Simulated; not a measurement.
# TiO: magnetic order and moments, part 2 of 2

The task, for TiO: test the held total moment.

DFT r2SCAN, scalar-relativistic, plane waves, PAW. Earlier steps stand in the parts before.

## (9) Held total moment set to 1.5 μB

Input file input.yaml:

```yaml
crystal:
  lattice:
    - [4.086668, 0.0, 0.0]
    - [0.0, 4.086668, 0.0]
    - [0.0, 0.0, 4.086668]
  atoms:
    - { symbol: Ti, position: [0.5, 0.5, 0.0] }
    - { symbol: Ti, position: [0.0, 0.5, 0.5] }
    - { symbol: Ti, position: [0.5, 0.0, 0.5] }
    - { symbol: O, position: [0.0, 0.5, 0.0] }
    - { symbol: O, position: [0.5, 0.0, 0.0] }
    - { symbol: O, position: [0.0, 0.0, 0.5] }
basis:
  ecutwfc: 500
kpoints:
  mp_grid: { grid: [10, 10, 10] }
hamiltonian:
  xc: r2scan
scf:
  occupations: { method: gaussian, width: 0.1 }
  lower_state_search: "off"
output:
  forces: true
  stress: true
  eigenvalues: true
magnetization:
  spin_polarized: true
  initial_magnetization: 1.5
  spin_locking: { lock_magnetization: hard }
```

Started as:

```sh
$ dft run input.yaml --threads 1 --pin off --max-ram 2560MiB --backend cpu --events-out ev --progress --plain --runs-dir out
```

The program printed, shortened:

```text
Warning: This run holds its total moment fixed (magnetization.spin_locking.lock_magnetization: hard) and mixes its density by anderson or broyden (scf.mixing.algorithm, typed or taken by auto). Slabs with a fixed moment have converged under broyden above another state at the same moment, [...]
Warning: output.stress: scf.convergence.dr2_threshold = 1e-7 eV (the SCF's general default) is looser than the 6e-10 eV advised for a printed stress (1e-10 eV for each atom of the cell: 6). What an SCF threshold leaves in a stress goes as its square root, and in the free energy as the [...]
Warning: RAYON_NUM_THREADS=1 ignored (pool sized by the plan → 1); use --threads N
[...]
Pseudopotentials: kind: paw
Pseudopotential: Ti, paw, valence charge 12, recommended cutoff 500 eV (meta_gga), Ti.paw
Pseudopotential: O, paw, valence charge 6, recommended cutoff 500 eV (meta_gga), O.paw
Functional definition: r2SCAN
[...]
Crystal: 6 atoms, lattice volume = 68.251 Å³
Basis set: ecut = 500 eV, 1743 PW (Γ), exchange–correlation on 120×120×120 points (64 copies of the dense FFT grid, shifted against one another)
[...]
SCF converged after 15 iterations
Magnetization: 1.5000 μB (27.7500 up, 26.2500 down)
Absolute magnetization: 1.5228 μB (∫|ρ↑−ρ↓|, with the PAW one-centre terms)
Spin contamination: 0.0037 ħ² per cell (⟨S²⟩ above its minimum at these occupations)
Per-site moments (μB) at R_I (Å): [(0.2818031215724838, 0.8428752750000001), (0.2818031215724839, 0.8428752750000001), (0.28180312157248405, 0.8428752750000001), (0.002805336898268847, 0.8428752750000001), (0.0028053368982690645, 0.8428752750000001), (0.0028053368982691802, 0.8428752750000001)]
Free energy (F): -9227.058302 eV
[...]
E sigma→0 (E₀):  -9227.050656 eV
Entropy (-TS):   -0.015291 eV (-2.549 meV/atom)
Fermi energy:    12.869189 (↑ 12.880336, ↓ 12.858043) eV
[...]
--- Forces (eV/Å), atoms counted from 1 ---
  atom   1  Ti    -0.00000000    -0.00000000    -0.00000000
  atom   2  Ti     0.00000000    -0.00000000     0.00000000
  atom   3  Ti    -0.00000000    -0.00000000     0.00000000
  atom   4  O      0.00000000     0.00000000    -0.00000000
  atom   5  O      0.00000000    -0.00000000    -0.00000000
  atom   6  O      0.00000000     0.00000000     0.00000000
[...]
--- Stress (GPa, compression-positive) ---
       -4.244379      -0.000000       0.000000
       -0.000000      -4.244379       0.000000
        0.000000       0.000000      -4.244379
  P = ⅓ Tr σ = -4.2444 GPa (-42.444 kbar)
--- Band table (eV; the first three rows and the last of 112) ---
[...]
```

Wall time 74 s (1 thread of Intel Xeon at 2.50GHz (Skylake/Cascade Lake), shared host); peak memory 0.64 GiB.

Result: -1537.8418 eV/atom at zero smearing, pressure -4.24 GPa and no gap on the mesh. Site moments in spheres: Ti +0.28 (×3) μB; cell moment 1.50 μB. The log warns that the state wasn't tested for a lower one.

## (10) Held total moment set to 1.75 μB

input.yaml: that of step 9 with these lines changed.

```diff
@@ -27,3 +27,3 @@
   spin_polarized: true
-  initial_magnetization: 1.5
+  initial_magnetization: 1.75
   spin_locking: { lock_magnetization: hard }
```

Started as:

```sh
$ dft run input.yaml --threads 1 --pin off --max-ram 2560MiB --backend cpu --events-out ev --progress --plain --runs-dir out
```

The program printed, shortened:

```text
Warning: This run holds its total moment fixed (magnetization.spin_locking.lock_magnetization: hard) and mixes its density by anderson or broyden (scf.mixing.algorithm, typed or taken by auto). Slabs with a fixed moment have converged under broyden above another state at the same moment, [...]
Warning: output.stress: scf.convergence.dr2_threshold = 1e-7 eV (the SCF's general default) is looser than the 6e-10 eV advised for a printed stress (1e-10 eV for each atom of the cell: 6). What an SCF threshold leaves in a stress goes as its square root, and in the free energy as the [...]
Warning: RAYON_NUM_THREADS=1 ignored (pool sized by the plan → 1); use --threads N
[...]
[... 4 set-up lines as earlier in the session ...]
[...]
Crystal: 6 atoms, lattice volume = 68.251 Å³
Basis set: ecut = 500 eV, 1743 PW (Γ), exchange–correlation on 120×120×120 points (64 copies of the dense FFT grid, shifted against one another)
[...]
SCF converged after 15 iterations
Magnetization: 1.7500 μB (27.8750 up, 26.1250 down)
Absolute magnetization: 1.7774 μB (∫|ρ↑−ρ↓|, with the PAW one-centre terms)
Spin contamination: 0.0048 ħ² per cell (⟨S²⟩ above its minimum at these occupations)
Per-site moments (μB) at R_I (Å): [(0.3290014477071088, 0.8428752750000001), (0.32900144770710876, 0.8428752750000001), (0.3290014477071089, 0.8428752750000001), (0.002976870052444356, 0.8428752750000001), (0.0029768700524442767, 0.8428752750000001), (0.002976870052444625, 0.8428752750000001)]
Free energy (F): -9227.051369 eV
[...]
E sigma→0 (E₀):  -9227.045255 eV
Entropy (-TS):   -0.012228 eV (-2.038 meV/atom)
Fermi energy:    12.884514 (↑ 12.932526, ↓ 12.836501) eV
[...]
--- Forces (eV/Å), atoms counted from 1 ---
  atom   1  Ti     0.00000000     0.00000000    -0.00000000
  atom   2  Ti     0.00000000     0.00000000     0.00000000
  atom   3  Ti     0.00000000    -0.00000000    -0.00000000
  atom   4  O      0.00000000    -0.00000000     0.00000000
  atom   5  O      0.00000000    -0.00000000     0.00000000
  atom   6  O      0.00000000     0.00000000    -0.00000000
[...]
--- Stress (GPa, compression-positive) ---
       -4.039898       0.000000       0.000000
        0.000000      -4.039898       0.000000
        0.000000       0.000000      -4.039898
  P = ⅓ Tr σ = -4.0399 GPa (-40.399 kbar)
--- Band table (eV; the first three rows and the last of 112) ---
[...]
```

Run time: 74 s. Hardware: 1 thread of Intel Xeon at 2.50GHz (Skylake/Cascade Lake), shared host; peak memory 0.64 GiB.

Result: -1537.8409 eV/atom at zero smearing, pressure -4.04 GPa and no gap on the mesh. Site moments in spheres: Ti +0.33 (×3) μB; cell moment 1.75 μB. The log warns that the state wasn't tested for a lower one.

## (11) Held total moment set to 2 μB

input.yaml: that of step 10 with these lines changed.

```diff
@@ -27,3 +27,3 @@
   spin_polarized: true
-  initial_magnetization: 1.75
+  initial_magnetization: 2.0
   spin_locking: { lock_magnetization: hard }
```

Started as:

```sh
$ dft run input.yaml --threads 1 --pin off --max-ram 2560MiB --backend cpu --events-out ev --progress --plain --runs-dir out
```

The program printed, shortened:

```text
Warning: This run holds its total moment fixed (magnetization.spin_locking.lock_magnetization: hard) and mixes its density by anderson or broyden (scf.mixing.algorithm, typed or taken by auto). Slabs with a fixed moment have converged under broyden above another state at the same moment, [...]
Warning: output.stress: scf.convergence.dr2_threshold = 1e-7 eV (the SCF's general default) is looser than the 6e-10 eV advised for a printed stress (1e-10 eV for each atom of the cell: 6). What an SCF threshold leaves in a stress goes as its square root, and in the free energy as the [...]
Warning: RAYON_NUM_THREADS=1 ignored (pool sized by the plan → 1); use --threads N
[...]
[... 4 set-up lines as earlier in the session ...]
[...]
Crystal: 6 atoms, lattice volume = 68.251 Å³
Basis set: ecut = 500 eV, 1743 PW (Γ), exchange–correlation on 120×120×120 points (64 copies of the dense FFT grid, shifted against one another)
[...]
SCF converged after 15 iterations
Magnetization: 2.0000 μB (28.0000 up, 26.0000 down)
Absolute magnetization: 2.0327 μB (∫|ρ↑−ρ↓|, with the PAW one-centre terms)
Spin contamination: 0.0061 ħ² per cell (⟨S²⟩ above its minimum at these occupations)
Per-site moments (μB) at R_I (Å): [(0.3764982819392294, 0.8428752750000001), (0.3764982819392295, 0.8428752750000001), (0.3764982819392294, 0.8428752750000001), (0.0024980321082621695, 0.8428752750000001), (0.002498032108262454, 0.8428752750000001), (0.0024980321082626175, 0.8428752750000001)]
Free energy (F): -9227.029991 eV
[...]
E sigma→0 (E₀):  -9227.025803 eV
Entropy (-TS):   -0.008377 eV (-1.396 meV/atom)
Fermi energy:    12.946827 (↑ 13.130803, ↓ 12.820237) eV
[...]
--- Forces (eV/Å), atoms counted from 1 ---
  atom   1  Ti     0.00000000    -0.00000000     0.00000000
  atom   2  Ti     0.00000000    -0.00000000    -0.00000000
  atom   3  Ti     0.00000000    -0.00000000    -0.00000000
  atom   4  O      0.00000000    -0.00000000     0.00000000
  atom   5  O      0.00000000    -0.00000000    -0.00000000
  atom   6  O      0.00000000     0.00000000    -0.00000000
[...]
--- Stress (GPa, compression-positive) ---
       -3.744330       0.000000       0.000000
        0.000000      -3.744330       0.000000
        0.000000       0.000000      -3.744330
  P = ⅓ Tr σ = -3.7443 GPa (-37.443 kbar)
--- Band table (eV; the first three rows and the last of 112) ---
[...]
```

Wall time 75 s (1 thread of Intel Xeon at 2.50GHz (Skylake/Cascade Lake), shared host); peak memory 0.64 GiB.

Result: -1537.8376 eV/atom at zero smearing, pressure -3.74 GPa and no gap on the mesh. Site moments in spheres: Ti +0.38 (×3) μB; cell moment 2.00 μB. The log warns that the state wasn't tested for a lower one.

## (12) What the held total moment changes

The total moment of the cell is held at each value, at fixed atoms.

```csv
held moment (μB/cell),energy above the lowest (meV/atom),pressure (GPa)
0.00,3.37,-4.8
0.25,3.15,-4.8
0.50,2.62,-4.7
0.75,1.92,-4.6
1.00,1.03,-4.5
1.25,0.27,-4.4
1.50,0.00,-4.2
1.75,0.90,-4.0
2.00,4.14,-3.7
```

## (13) Summary of results

This closing draws on all 2 parts.

| quantity | value |
| --- | --- |
| held moment of lowest energy | 1.50 μB/cell |

The energy is lowest at 1.50 μB per cell on this grid, 3.37 meV/atom under the state without net moment. The pressure climbs by 1.0 GPa from the first to the last point: a larger moment wants a larger cell. The small moment in this metal comes from r2SCAN alone, which enlarges such moments; no other functional was run here.
